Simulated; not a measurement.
# C₃H₈Si: one molecule under many settings, part 2 of 2

Gaussian basis; the settings change from run to run. The steps go on from the part before.

### Step 9. HSE06/6-31G

This run has multiplicity 3, atoms shaken by 0.08 Å, D3(BJ) with three-body dispersion.

in.yaml

```yaml
crystal:
  periodic: [false, false, false]
  atoms:
    - {symbol: C, position_ang: [0.462335, 1.602634, 0.276348]}
    - {symbol: C, position_ang: [-0.028878, 0.169357, 0.154221]}
    - {symbol: C, position_ang: [-1.172903, -0.306170, 0.922345]}
    - {symbol: Si, position_ang: [0.818543, -0.923696, -1.169290]}
    - {symbol: H, position_ang: [1.349551, 1.947390, -0.371003]}
    - {symbol: H, position_ang: [-0.116354, 2.132046, 1.142618]}
    - {symbol: H, position_ang: [-1.800400, -0.681457, 0.287995]}
    - {symbol: H, position_ang: [-1.623512, 0.491823, 1.526363]}
    - {symbol: H, position_ang: [-0.677581, -1.138869, 1.576277]}
    - {symbol: H, position_ang: [1.480347, -1.968457, -0.514871]}
    - {symbol: H, position_ang: [1.948927, -0.071412, -1.884329]}
    - {symbol: H, position_ang: [-0.283188, -1.346843, -2.122838]}
basis:
  gaussian: {orbitals: 6-31G}
magnetization: {spin_polarized: true, initial_magnetization: 2}
hamiltonian: {xc: {name: HSE06}, dispersion: d3bjatm}
output: {forces: true}
```

Started as:

```bash
dft run in.yaml --threads 2 --pin off --events-out ev --progress --plain --max-ram 4352MiB
```

Log:

```text
Functional definition: HSE06
  name "HSE06"
  cite "Heyd, Scuseria & Ernzerhof, J. Chem. Phys. 118, 8207 (2003) doi:10.1063/1.1564060"
  cite "Krukau, Vydrov, Izmaylov & Scuseria, J. Chem. Phys. 125, 224106 (2006) doi:10.1063/1.2404663"
  cite "Heyd & Scuseria, J. Chem. Phys. 120, 7274 (2004) doi:10.1063/1.1668634"
  cite "Ernzerhof & Perdew, J. Chem. Phys. 109, 3313 (1998) doi:10.1063/1.476928"
  cite "Perdew, Burke & Ernzerhof, Phys. Rev. Lett. 77, 3865 (1996) doi:10.1103/PhysRevLett.77.3865"
  parent pbe
  parameter a = 0.25
  parameter omega = 0.11/bohr
  # The whole range is PBE's own exchange, as in plane waves. The composition of these papers is wPBEh.
  exchange = pbe_x - a*pbe_x_sr(omega) + a*exact_x_sr(omega)
  correlation = pbe_c
777 factors; integrals over basis functions are off by at most 2.5e-4 eV
130 factors; integrals over basis functions are off by at most 3.9e-7 eV
mean field evaluation 1: about -11099.0145 eV, gradient 2.9e1 eV
mean field evaluation 2: about -11096.3602 eV, gradient 3.5e1 eV
mean field evaluation 4: about -11103.6295 eV, gradient 1.7e0 eV
mean field evaluation 8: about -11103.8639 eV, gradient 1.3e-1 eV
mean field evaluation 16: about -11103.8641 eV, gradient 9.8e-5 eV
mean field -11103.86406675 eV, -408.0594779837 hartree, gradient 2.5e-5 eV, S^2 2.008966; 0 other end points of the search recorded, 0 dependent functions left out
the calculation of the forces begins
reference -11103.86409832 eV, -408.0594791439 hartree; 21, 19 occupied and 35, 37 virtual orbitals, 777 factors
Total energy: -11104.02800073 eV, -408.0655024464 hartree
Atom 0 at     0.462335     1.602634     0.276348 Å, force    -0.083104     1.550683     1.028979 eV/Å
Atom 1 at    -0.028878     0.169357     0.154221 Å, force     1.602893    -0.166586    -1.904493 eV/Å
Atom 2 at    -1.172903    -0.306170     0.922345 Å, force     4.970641     1.137460     4.619934 eV/Å
Atom 3 at     0.818543    -0.923696    -1.169290 Å, force    -0.716929     2.821130    -0.738852 eV/Å
Atom 4 at     1.349551     1.947390    -0.371003 Å, force    -1.694476    -0.097359     1.491508 eV/Å
Atom 5 at    -0.116354     2.132046     1.142618 Å, force     1.766962    -0.145860    -1.814049 eV/Å
Atom 6 at    -1.800400    -0.681457     0.287995 Å, force    -4.587660    -2.849597    -3.484789 eV/Å
Atom 7 at    -1.623512     0.491823     1.526363 Å, force    -0.021894    -0.341372     0.164248 eV/Å
Atom 8 at    -0.677581    -1.138869     1.576277 Å, force    -1.608791     1.040118    -0.424852 eV/Å
Atom 9 at     1.480347    -1.968457    -0.514871 Å, force     0.969133    -2.058854     0.790191 eV/Å
Atom 10 at     1.948927    -0.071412    -1.884329 Å, force    -0.939300    -0.615819     0.371414 eV/Å
Atom 11 at    -0.283188    -1.346843    -2.122838 Å, force     0.342525    -0.273944    -0.099238 eV/Å
Dipole moment:    -0.100480    -0.048336     0.099345 e Å
```

Run time: 2.5 s. Hardware: 2 threads of Intel Xeon Platinum 8375C at 2.90GHz, shared host.

Largest force 6.881 eV/Å, dipole 0.72 D, ⟨S²⟩ 2.009.

### Step 10. PBE-QIDH/def2-TZVPD

in.yaml

```yaml
crystal:
  periodic: [false, false, false]
  atoms:
    - {symbol: C, position_ang: [0.362915, 1.534458, 0.272382]}
    - {symbol: C, position_ang: [-0.017206, 0.265250, 0.134797]}
    - {symbol: C, position_ang: [-1.112219, -0.330413, 0.967713]}
    - {symbol: Si, position_ang: [0.829192, -0.818793, -1.130295]}
    - {symbol: H, position_ang: [1.155367, 1.967802, -0.329093]}
    - {symbol: H, position_ang: [-0.108693, 2.194013, 0.998680]}
    - {symbol: H, position_ang: [-1.923645, -0.710253, 0.338698]}
    - {symbol: H, position_ang: [-1.532425, 0.401564, 1.661878]}
    - {symbol: H, position_ang: [-0.745628, -1.182390, 1.549297]}
    - {symbol: H, position_ang: [1.439909, -2.007209, -0.471933]}
    - {symbol: H, position_ang: [1.885962, -0.044960, -1.832048]}
    - {symbol: H, position_ang: [-0.156530, -1.324269, -2.126075]}
basis:
  gaussian: {orbitals: def2-TZVPD}
hamiltonian: {xc: {name: PBE-QIDH}}
output: {forces: true}
```

Launched as before.

Log (excerpt; [...] marks lines left out):

```text
Functional definition: PBE-QIDH
  name "PBE-QIDH"
  cite "Brémond, Sancho-García, Pérez-Jiménez & Adamo, J. Chem. Phys. 141, 031101 (2014) doi:10.1063/1.4890314"
  cite "Perdew, Burke & Ernzerhof, Phys. Rev. Lett. 77, 3865 (1996) doi:10.1103/PhysRevLett.77.3865"
[...]
1566 factors; integrals over basis functions are off by at most 8.4e-4 eV
[...]
mean field -11103.13593931 eV, -408.0327197938 hartree, gradient 2.2e-6 eV, S^2 0.000000; 0 other end points of the search recorded, 0 dependent functions left out
8 core orbitals not correlated: weight in the atoms' cores, before any rotation towards them, 1.000 or more for the frozen orbitals, at most 0.000 for the correlated occupied ones
reference -11103.13595381 eV, -408.0327203267 hartree; 12, 12 occupied and 206, 206 virtual orbitals, 1566 factors
second order -18.93790805 eV of doubles, -0.00000000 eV of singles
[...]
Atom 2 at    -1.112219    -0.330413     0.967713 Å, force    -0.068847    -0.035661     0.052871 eV/Å
Atom 3 at     0.829192    -0.818793    -1.130295 Å, force     0.028244    -0.039258    -0.044968 eV/Å
Atom 4 at     1.155367     1.967802    -0.329093 Å, force    -0.092610    -0.068258     0.065143 eV/Å
Atom 5 at    -0.108693     2.194013     0.998680 Å, force     0.051089    -0.089238    -0.087456 eV/Å
Atom 6 at    -1.923645    -0.710253     0.338698 Å, force     0.103083     0.060885     0.070038 eV/Å
Atom 7 at    -1.532425     0.401564     1.661878 Å, force     0.054237    -0.082908    -0.083398 eV/Å
Atom 8 at    -0.745628    -1.182390     1.549297 Å, force    -0.032906     0.116692    -0.072481 eV/Å
Atom 9 at     1.439909    -2.007209    -0.471933 Å, force    -0.055043     0.113297    -0.050806 eV/Å
Atom 10 at     1.885962    -0.044960    -1.832048 Å, force    -0.093731    -0.059648     0.066330 eV/Å
Atom 11 at    -0.156530    -1.324269    -2.126075 Å, force     0.081819     0.052032     0.094418 eV/Å
Dipole moment:    -0.092700     0.059778     0.115315 e Å
```

Wall time 19 s (2 threads of Intel Xeon Platinum 8375C at 2.90GHz, shared host); peak memory 0.8 GiB.

Largest force 0.141 eV/Å, dipole 0.77 D.

### Step 11. All runs side by side

```tsv
level	charge	multiplicity	geometry	functions	energy (eV)	time
r2SCAN/cc-pVTZ	0	3	relaxed	236	-11111.375	12 s
PBE-QIDH/aug-pcseg-2	0	1	scaled	372	-11106.011	52 s
r2SCAN50/cc-pVTZ	0	1	scaled	236	-11104.326	22 s
B97M-V/def2-mTZVPP	0	1	shaken	124	-11109.873	7.5 s
PBEsol/def2-mTZVPP	0	1	shaken	124	-11075.141	0.95 s
RPBE/def2-mTZVP	0	1	relaxed	103	-11120.063	1.6 s
LC-wPBE/def2-TZVPP	0	1	relaxed	247	-11115.293	5.5 s
HSE06/6-31G	0	3	shaken	56	-11104.028	2.5 s
PBE-QIDH/def2-TZVPD	0	1	relaxed	226	-11109.449	19 s
```

### Step 12. Results

The summary covers parts 1 to 2.

| quantity | value |
| --- | --- |
| runs | 9 |
| quickest | PBEsol/def2-mTZVPP, 0.95 s |
| slowest | PBE-QIDH/aug-pcseg-2, 52 s |
| spread of total energies, same state and geometry | 10.6 eV |
| dipole, same state and geometry | 0.77 to 0.78 D |

What this shows: PBE-QIDH/aug-pcseg-2 took 55 times as long as PBEsol/def2-mTZVPP. The jobs differ in tasks and options as well as level. The totals spread over 11 eV; they can't be compared across methods or bases. At the PBE0-D4/def2-TZVP geometry and in the same state, runs without warnings or point charges leave forces up to 0.44 eV/Å (RPBE/def2-mTZVP), against 32.1 eV/Å where the atoms were moved. At that geometry and state the dipole changes by 1 % between the lowest and highest value.
